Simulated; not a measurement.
# CdHg2Se3: a trial structure relaxed

The task: take a trial cell of CdHg2Se3 to zero force and stress.

Program: an electronic-structure code. Level of theory: DFT PBE, scalar-relativistic, plane waves, PAW. These are calculated values, not measurements.

## Step 1: Starting point

It takes space group C2 (No. 5, monoclinic). Conventional cell: a = 7.585 Å, b = 4.379 Å, c = 9.806 Å, α = 90.00°, β = 90.00°, γ = 90.00°. Cd (site symmetry 2) is surrounded by 2 Se at 2.49 Å. Around Hg (site symmetry 1) lie 2 Se at 2.49 Å. Se (site symmetry 2) is surrounded by 2 Hg at 2.49 Å. Around Se (site symmetry 1) lie 1 Hg at 2.49 Å and 1 Cd at 2.49 Å.

As a file:

```cif
data_structure
_symmetry_space_group_name_H-M 'C2'
_symmetry_Int_Tables_number 5
_cell_length_a 7.5846
_cell_length_b 4.3790
_cell_length_c 9.8059
_cell_angle_alpha 90.000
_cell_angle_beta 90.000
_cell_angle_gamma 90.000
_cell_volume 325.68
loop_
_atom_site_label
_atom_site_type_symbol
_atom_site_symmetry_multiplicity
_atom_site_Wyckoff_symbol
_atom_site_fract_x
_atom_site_fract_y
_atom_site_fract_z
_atom_site_occupancy
Cd1 Cd 2 a 0.50000 0.22187 0.00000 1
Hg1 Hg 4 c 0.13906 0.13906 0.66667 1
Se1 Se 2 b 0.50000 0.99405 0.50000 1
Se2 Se 4 c 0.25297 0.25297 0.16667 1
```

The start is an ordering of an alloy on its end members' structure types: elements ordered on the sites of the HgSe type, Cd/Hg on Hg (C2, No. 5).

## Step 2: The guess as it stands, on a coarse mesh

input.yaml reads:

```yaml
crystal:
  lattice:
    - [3.79229022, -2.18947978, 0.0]
    - [3.79229022, 2.18947978, 0.0]
    - [0.0, 0.0, 9.80592972]
  atoms:
    - { symbol: Cd, position: [0.27812569, 0.72187431, 0.0] }
    - { symbol: Hg, position: [0.0, 0.27812569, 0.66666667] }
    - { symbol: Hg, position: [0.72187431, 0.0, 0.33333333] }
    - { symbol: Se, position: [0.50594512, 0.49405488, 0.5] }
    - { symbol: Se, position: [0.0, 0.50594512, 0.16666667] }
    - { symbol: Se, position: [0.49405488, 0.0, 0.83333333] }
basis:
  ecutwfc: 420
kpoints:
  mp_grid: { grid: [6, 6, 2] }
hamiltonian:
  xc: pbe
scf:
  occupations: { method: gaussian, width: 0.1 }
  lower_state_search: "off"
output:
  forces: true
  stress: true
  eigenvalues: true
```

Command:

```sh
$ dft run input.yaml --threads 1 --pin off --max-ram 2560MiB --backend cpu --events-out ev --progress --plain --runs-dir out
```

Standard output (excerpt; [...] marks lines left out):

```text
[...]
SCF converged after 7 iterations
Free energy (F): -52290.114882 eV
[...]
E sigma→0 (E₀):  -52290.114882 eV
Fermi energy:    9.293724 eV
[...]
--- Forces (eV/Å), atoms counted from 1 ---
  atom   1  Cd    -0.00000000    -0.29449101     0.00000000
  atom   2  Hg     0.06306877     0.02217203    -0.03614657
  atom   3  Hg    -0.06306877     0.02217203     0.03614657
  atom   4  Se     0.00000000     0.36756012     0.00000000
  atom   5  Se    -0.53219503    -0.05871166    -0.06735870
  atom   6  Se     0.53219503    -0.05871166     0.06735870
[...]
--- Stress (GPa, compression-positive) ---
        2.645316       0.000000      -1.138933
        0.000000       2.160136      -0.000000
       -1.138934      -0.000000       3.544616
  P = ⅓ Tr σ = 2.7834 GPa (27.834 kbar)
--- Band table (eV; the first three rows and the last of 26) ---
[...]
```

Wall time 9.6 s (1 thread of Intel Xeon 6975P-C (Granite Rapids), shared host); peak memory 0.53 GiB.

Read-out: pressure 2.8 GPa, largest force 0.54 eV/Å, gap on this mesh 1.03 eV. A guess like this is first relaxed loosely on the coarse mesh.

[end of part 1 of 4]
